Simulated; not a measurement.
# C2H7AlSi: a spread of methods and bases, part 2 of 2

Gaussian basis; the settings change from run to run. Earlier steps stand in the parts before.

### 7 wB97M-V/x2c-TZVPPall

Set apart from the defaults: charge -1, multiplicity 2.

The input, in.yaml:

```yaml
crystal:
  periodic: [false, false, false]
  atoms:
    - {symbol: Al, position_ang: [-1.266778, 1.389362, -0.085768]}
    - {symbol: C, position_ang: [0.109015, 0.298739, 0.669596]}
    - {symbol: C, position_ang: [0.178899, -1.231314, 0.703421]}
    - {symbol: Si, position_ang: [0.990260, -0.520998, -0.787329]}
    - {symbol: H, position_ang: [-2.474503, 0.697722, -0.853702]}
    - {symbol: H, position_ang: [-1.106756, 2.967054, -0.025752]}
    - {symbol: H, position_ang: [0.828286, 0.802703, 1.314556]}
    - {symbol: H, position_ang: [-0.757074, -1.767259, 0.576882]}
    - {symbol: H, position_ang: [0.812811, -1.664789, 1.470866]}
    - {symbol: H, position_ang: [2.461370, -0.434410, -0.873541]}
    - {symbol: H, position_ang: [0.289871, -0.593712, -2.088627]}
basis:
  gaussian: {orbitals: x2c-TZVPPall}
total_charge: -1
magnetization: {spin_polarized: true, initial_magnetization: 1}
hamiltonian: {xc: {name: wB97M-V}}
output: {forces: true}
```

Command:

```bash
$ dft run in.yaml --threads 2 --pin off --events-out ev --progress --plain --max-ram 4352MiB
```

Output:

```text
Functional definition: wB97M-V
  name "wB97M-V"
  cite "Mardirossian & Head-Gordon, J. Chem. Phys. 144, 214110 (2016) doi:10.1063/1.4952647"
  cite "Becke, J. Chem. Phys. 107, 8554 (1997) doi:10.1063/1.475007"
  cite "Vydrov & Van Voorhis, J. Chem. Phys. 133, 244103 (2010) doi:10.1063/1.3521275"
  # Of w^i u^j: cxij and so on, Table III.
  parameter omega = 0.3/bohr
  parameter cx = 0.15
  parameter cx01 = 1.007
  parameter cx10 = 0.259
  parameter css00 = 0.443
  parameter css04 = -1.437
  parameter css10 = -4.535
  parameter css20 = -3.390
  parameter css43 = 4.278
  parameter cos00 = 1.000
  parameter cos10 = 1.358
  parameter cos20 = 2.924
  parameter cos21 = -8.812
  parameter cos60 = -1.390
  parameter cos61 = 9.142
  parameter b = 6.0
  parameter c = 0.01
  gx(w, u) = 1 - cx + cx01*u + cx10*w
  gss(w, u) = css00 + css04*u^4 + css10*w + css20*w^2 + css43*w^4*u^3
  gos(w, u) = cos00 + cos10*w + (cos20 + cos21*u)*w^2 + (cos60 + cos61*u)*w^6
  exchange = spin_sum(e_x_unif_sr(omega)*gx(b97_w, b97_u_x)) + cx*exact_x_sr(omega) + exact_x_lr(omega)
  correlation = spin_sum(e_c_pw_mod_same_spin*gss(b97_w, b97_u_same))
      + integral(e_c_pw_mod_opposite_spin*gos(b97_w_opposite, b97_u_opposite)) + vv10(b, c)
1342 factors; their error is unknown
340 factors; integrals over basis functions are off by at most 1.4e-5 eV
mean field evaluation 1: about -16686.0144 eV, gradient 2.1e1 eV
mean field evaluation 2: about -16686.6420 eV, gradient 1.9e1 eV
mean field evaluation 4: about -16688.3755 eV, gradient 8.0e-1 eV
mean field evaluation 8: about -16688.4148 eV, gradient 1.6e-1 eV
mean field evaluation 16: about -16688.4233 eV, gradient 4.1e-3 eV
mean field evaluation 32: about -16687.5337 eV, gradient 3.4e0 eV
mean field -16688.42331189 eV, -613.2882448925 hartree, gradient 4.8e-5 eV, S^2 0.751969; 4 other end points of the search recorded, 0 dependent functions left out
the calculation of the forces begins
reference -16688.42336859 eV, -613.2882469761 hartree; 24, 23 occupied and 220, 221 virtual orbitals, 1342 factors
Total energy: -16688.42336859 eV, -613.2882469761 hartree
Relativity: scalar
Atom 0 at    -1.266778     1.389362    -0.085768 Å, force    -1.383812     0.689236     0.201074 eV/Å
Atom 1 at     0.109015     0.298739     0.669596 Å, force     1.316196    -0.519474    -0.630717 eV/Å
Atom 2 at     0.178899    -1.231314     0.703421 Å, force    -0.063768    -0.251222     0.231642 eV/Å
Atom 3 at     0.990260    -0.520998    -0.787329 Å, force    -0.218818     0.524324     0.223149 eV/Å
Atom 4 at    -2.474503     0.697722    -0.853702 Å, force     0.008081    -0.126714    -0.166513 eV/Å
Atom 5 at    -1.106756     2.967054    -0.025752 Å, force     0.143120     0.119056    -0.066349 eV/Å
Atom 6 at     0.828286     0.802703     1.314556 Å, force    -0.106871    -0.098073     0.069504 eV/Å
Atom 7 at    -0.757074    -1.767259     0.576882 Å, force    -0.044569     0.018548     0.091724 eV/Å
Atom 8 at     0.812811    -1.664789     1.470866 Å, force    -0.038791    -0.056767     0.008664 eV/Å
Atom 9 at     2.461370    -0.434410    -0.873541 Å, force     0.147598    -0.255536    -0.078545 eV/Å
Atom 10 at     0.289871    -0.593712    -2.088627 Å, force     0.241635    -0.043376     0.116367 eV/Å
Dipole moment:     1.204327    -1.071811     0.031212 e Å
```

Wall time 49 s (2 threads of Arm Neoverse V1, shared host); peak memory 1.1 GiB.

Largest force 1.559 eV/Å, ⟨S²⟩ 0.752.

### 8 B3LYP5/cc-pVDZ

Options: a point charge of 1.00 e beside it, relativity set to scalar.

Changes to in.yaml since step 7:

```diff
@@ -15,6 +15,4 @@
 basis:
-  gaussian: {orbitals: x2c-TZVPPall}
-total_charge: -1
-magnetization: {spin_polarized: true, initial_magnetization: 1}
-hamiltonian: {xc: {name: wB97M-V}}
+  gaussian: {orbitals: cc-pVDZ, point_charges: [{charge: 1.00, position_ang: [7.206, -0.919, 0.480]}]}
+hamiltonian: {xc: {name: B3LYP5}, pseudopotentials: {relativity: scalar}}
 output: {forces: true}
```

Launched as before.

Output, cut to the lines that bear on the results:

```text
Functional definition: B3LYP5
  name "B3LYP5"
  cite "Stephens, Devlin, Chabalowski & Frisch, J. Phys. Chem. 98, 11623 (1994) doi:10.1021/j100096a001"
  cite "Becke, Phys. Rev. A 38, 3098 (1988) doi:10.1103/PhysRevA.38.3098"
  cite "Lee, Yang & Parr, Phys. Rev. B 37, 785 (1988) doi:10.1103/PhysRevB.37.785"
  cite "Vosko, Wilk & Nusair, Can. J. Phys. 58, 1200 (1980) doi:10.1139/p80-159"
[...]
928 factors; integrals over basis functions are off by at most 1.1e-3 eV
[...]
mean field -16683.71499039 eV, -613.1152172685 hartree, gradient 7.0e-5 eV, S^2 0.000000; 0 other end points of the search recorded, 0 dependent functions left out
[...]
reference -16683.71527836 eV, -613.1152278512 hartree; 23, 23 occupied and 76, 76 virtual orbitals, 928 factors
Total energy: -16683.71527836 eV, -613.1152278512 hartree
Relativity: scalar
[...]
Atom 1 at     0.109015     0.298739     0.669596 Å, force    -0.034362     0.025636     0.229035 eV/Å
Atom 2 at     0.178899    -1.231314     0.703421 Å, force    -0.051679    -0.052165     0.253613 eV/Å
Atom 3 at     0.990260    -0.520998    -0.787329 Å, force     0.105620    -0.078516    -0.675785 eV/Å
Atom 4 at    -2.474503     0.697722    -0.853702 Å, force     0.024177    -0.031670    -0.006961 eV/Å
Atom 5 at    -1.106756     2.967054    -0.025752 Å, force     0.054975     0.014785     0.011368 eV/Å
Atom 6 at     0.828286     0.802703     1.314556 Å, force     0.191875     0.147491     0.220759 eV/Å
Atom 7 at    -0.757074    -1.767259     0.576882 Å, force    -0.260903    -0.187457    -0.069370 eV/Å
Atom 8 at     0.812811    -1.664789     1.470866 Å, force     0.170105    -0.158393     0.265108 eV/Å
Atom 9 at     2.461370    -0.434410    -0.873541 Å, force     0.283890    -0.003780     0.009268 eV/Å
Atom 10 at     0.289871    -0.593712    -2.088627 Å, force     0.026743    -0.016726    -0.127903 eV/Å
Dipole moment:    -0.020294    -0.107910     0.095359 e Å
```

It took 2.7 s on 2 threads of Arm Neoverse V1, shared host.

Largest force 0.688 eV/Å, dipole 0.70 D.

### 9 r2SCAN/cc-pVTZ

Options: the search for lower states set to off.

Changes to in.yaml since step 8:

```diff
@@ -15,4 +15,4 @@
 basis:
-  gaussian: {orbitals: cc-pVDZ, point_charges: [{charge: 1.00, position_ang: [7.206, -0.919, 0.480]}]}
-hamiltonian: {xc: {name: B3LYP5}, pseudopotentials: {relativity: scalar}}
-output: {forces: true}
+  gaussian: {orbitals: cc-pVTZ}
+hamiltonian: {xc: {name: r2SCAN}}
+scf: {lower_state_search: off}
```

The command is unchanged.

Output, cut to the lines that bear on the results:

```text
Functional definition: r2SCAN
  name "r2SCAN"
  cite "Furness, Kaplan, Ning, Perdew & Sun, J. Phys. Chem. Lett. 11, 8208 (2020) doi:10.1021/acs.jpclett.0c02405"
  cite "Furness, Kaplan, Ning, Perdew & Sun, J. Phys. Chem. Lett. 11, 9248 (2020) doi:10.1021/acs.jpclett.0c03077"
  parent r2scan
[...]
1296 factors; their error is unknown
[...]
mean field -16659.75267547 eV, -612.2346184377 hartree, gradient 9.2e-6 eV, S^2 0.000000; 0 other end points of the search recorded, 0 dependent functions left out
reference -16659.75269090 eV, -612.2346190045 hartree; 23, 23 occupied and 203, 203 virtual orbitals, 1296 factors
Total energy: -16659.75269090 eV, -612.2346190045 hartree
Checks for a lower state left out: stability, starts, cluster_reference, orbital_swaps, neighbouring_geometries, increment
```

Run time: 3.9 s. Hardware: 2 threads of Arm Neoverse V1, shared host; peak memory 0.27 GiB.

### 10 PBE0-DH/aug-cc-pVTZ

Changes to in.yaml since step 9:

```diff
@@ -15,4 +15,4 @@
 basis:
-  gaussian: {orbitals: cc-pVTZ}
-hamiltonian: {xc: {name: r2SCAN}}
-scf: {lower_state_search: off}
+  gaussian: {orbitals: aug-cc-pVTZ}
+hamiltonian: {xc: {name: PBE0-DH}}
+output: {forces: true}
```

Same command.

Output, cut to the lines that bear on the results:

```text
Functional definition: PBE0-DH
  name "PBE0-DH"
  cite "Brémond & Adamo, J. Chem. Phys. 135, 024106 (2011) doi:10.1063/1.3604569"
  cite "Perdew, Burke & Ernzerhof, Phys. Rev. Lett. 77, 3865 (1996) doi:10.1103/PhysRevLett.77.3865"
[...]
1979 factors; integrals over basis functions are off by at most 1.5e-3 eV
[...]
mean field -16650.04988869 eV, -611.8780476000 hartree, gradient 4.6e-6 eV, S^2 0.000000; 0 other end points of the search recorded, 0 dependent functions left out
12 core orbitals not correlated: weight in the atoms' cores, before any rotation towards them, 1.000 or more for the frozen orbitals, at most 0.000 for the correlated occupied ones
reference -16650.04992488 eV, -611.8780489302 hartree; 11, 11 occupied and 330, 330 virtual orbitals, 1979 factors
second order -18.91695829 eV of doubles, -0.00000000 eV of singles
[...]
Atom 1 at     0.109015     0.298739     0.669596 Å, force     0.068481     0.021957     0.076545 eV/Å
Atom 2 at     0.178899    -1.231314     0.703421 Å, force    -0.036012    -0.082239     0.076812 eV/Å
Atom 3 at     0.990260    -0.520998    -0.787329 Å, force     0.043074    -0.006411    -0.025504 eV/Å
Atom 4 at    -2.474503     0.697722    -0.853702 Å, force     0.022126     0.018214     0.016668 eV/Å
Atom 5 at    -1.106756     2.967054    -0.025752 Å, force    -0.010783    -0.033824     0.001187 eV/Å
Atom 6 at     0.828286     0.802703     1.314556 Å, force    -0.081491    -0.080264    -0.083741 eV/Å
Atom 7 at    -0.757074    -1.767259     0.576882 Å, force     0.119716     0.083882     0.016942 eV/Å
Atom 8 at     0.812811    -1.664789     1.470866 Å, force    -0.079950     0.070342    -0.103976 eV/Å
Atom 9 at     2.461370    -0.434410    -0.873541 Å, force    -0.049991    -0.007710    -0.001438 eV/Å
Atom 10 at     0.289871    -0.593712    -2.088627 Å, force     0.022039     0.003256     0.039187 eV/Å
Dipole moment:     0.198193    -0.157052     0.084944 e Å
```

Wall time 60 s (2 threads of Arm Neoverse V1, shared host); peak memory 1.6 GiB.

Largest force 0.149 eV/Å, dipole 1.28 D.

### 11 All runs side by side

```tsv
level	charge	multiplicity	geometry	functions	energy (eV)	time
PBE0-DH/6-31++G**	0	1	relaxed	126	-16650.003	15 s
BLYP/6-31++G**	-1	2	relaxed	126	-16658.603	61 s
PBE-QIDH/6-31G*	0	1	scaled	82	-16642.459	2.6 s
CAM-B3LYP/6-31++G**	-1	2	relaxed	126	-16658.934	11 s
revPBE0/aug-cc-pVTZ	0	1	relaxed	353	-16658.907	10 s
wB97M-V/x2c-TZVPPall	-1	2	relaxed	244	-16688.423	49 s
B3LYP5/cc-pVDZ	0	1	relaxed, point charge	99	-16683.715	2.7 s
r2SCAN/cc-pVTZ	0	1	relaxed	226	-16659.753	3.9 s
PBE0-DH/aug-cc-pVTZ	0	1	relaxed	353	-16652.415	60 s
```

### 12 Outcome

The summary covers parts 1 to 2.

| quantity | value |
| --- | --- |
| runs | 9 |
| quickest | PBE-QIDH/6-31G*, 2.6 s |
| slowest | BLYP/6-31++G**, 61 s |
| spread of total energies, same state and geometry | 9.7 eV |
| dipole, same state and geometry | 1.27 to 1.28 D |

BLYP/6-31++G** took 23 times as long as PBE-QIDH/6-31G*. The jobs differ in tasks and options as well as level. The totals spread over 10 eV; they can't be compared across methods or bases. At the PBE0-D4/def2-TZVP geometry and in the same state, runs without warnings or point charges leave forces up to 0.28 eV/Å (PBE0-DH/6-31++G**).
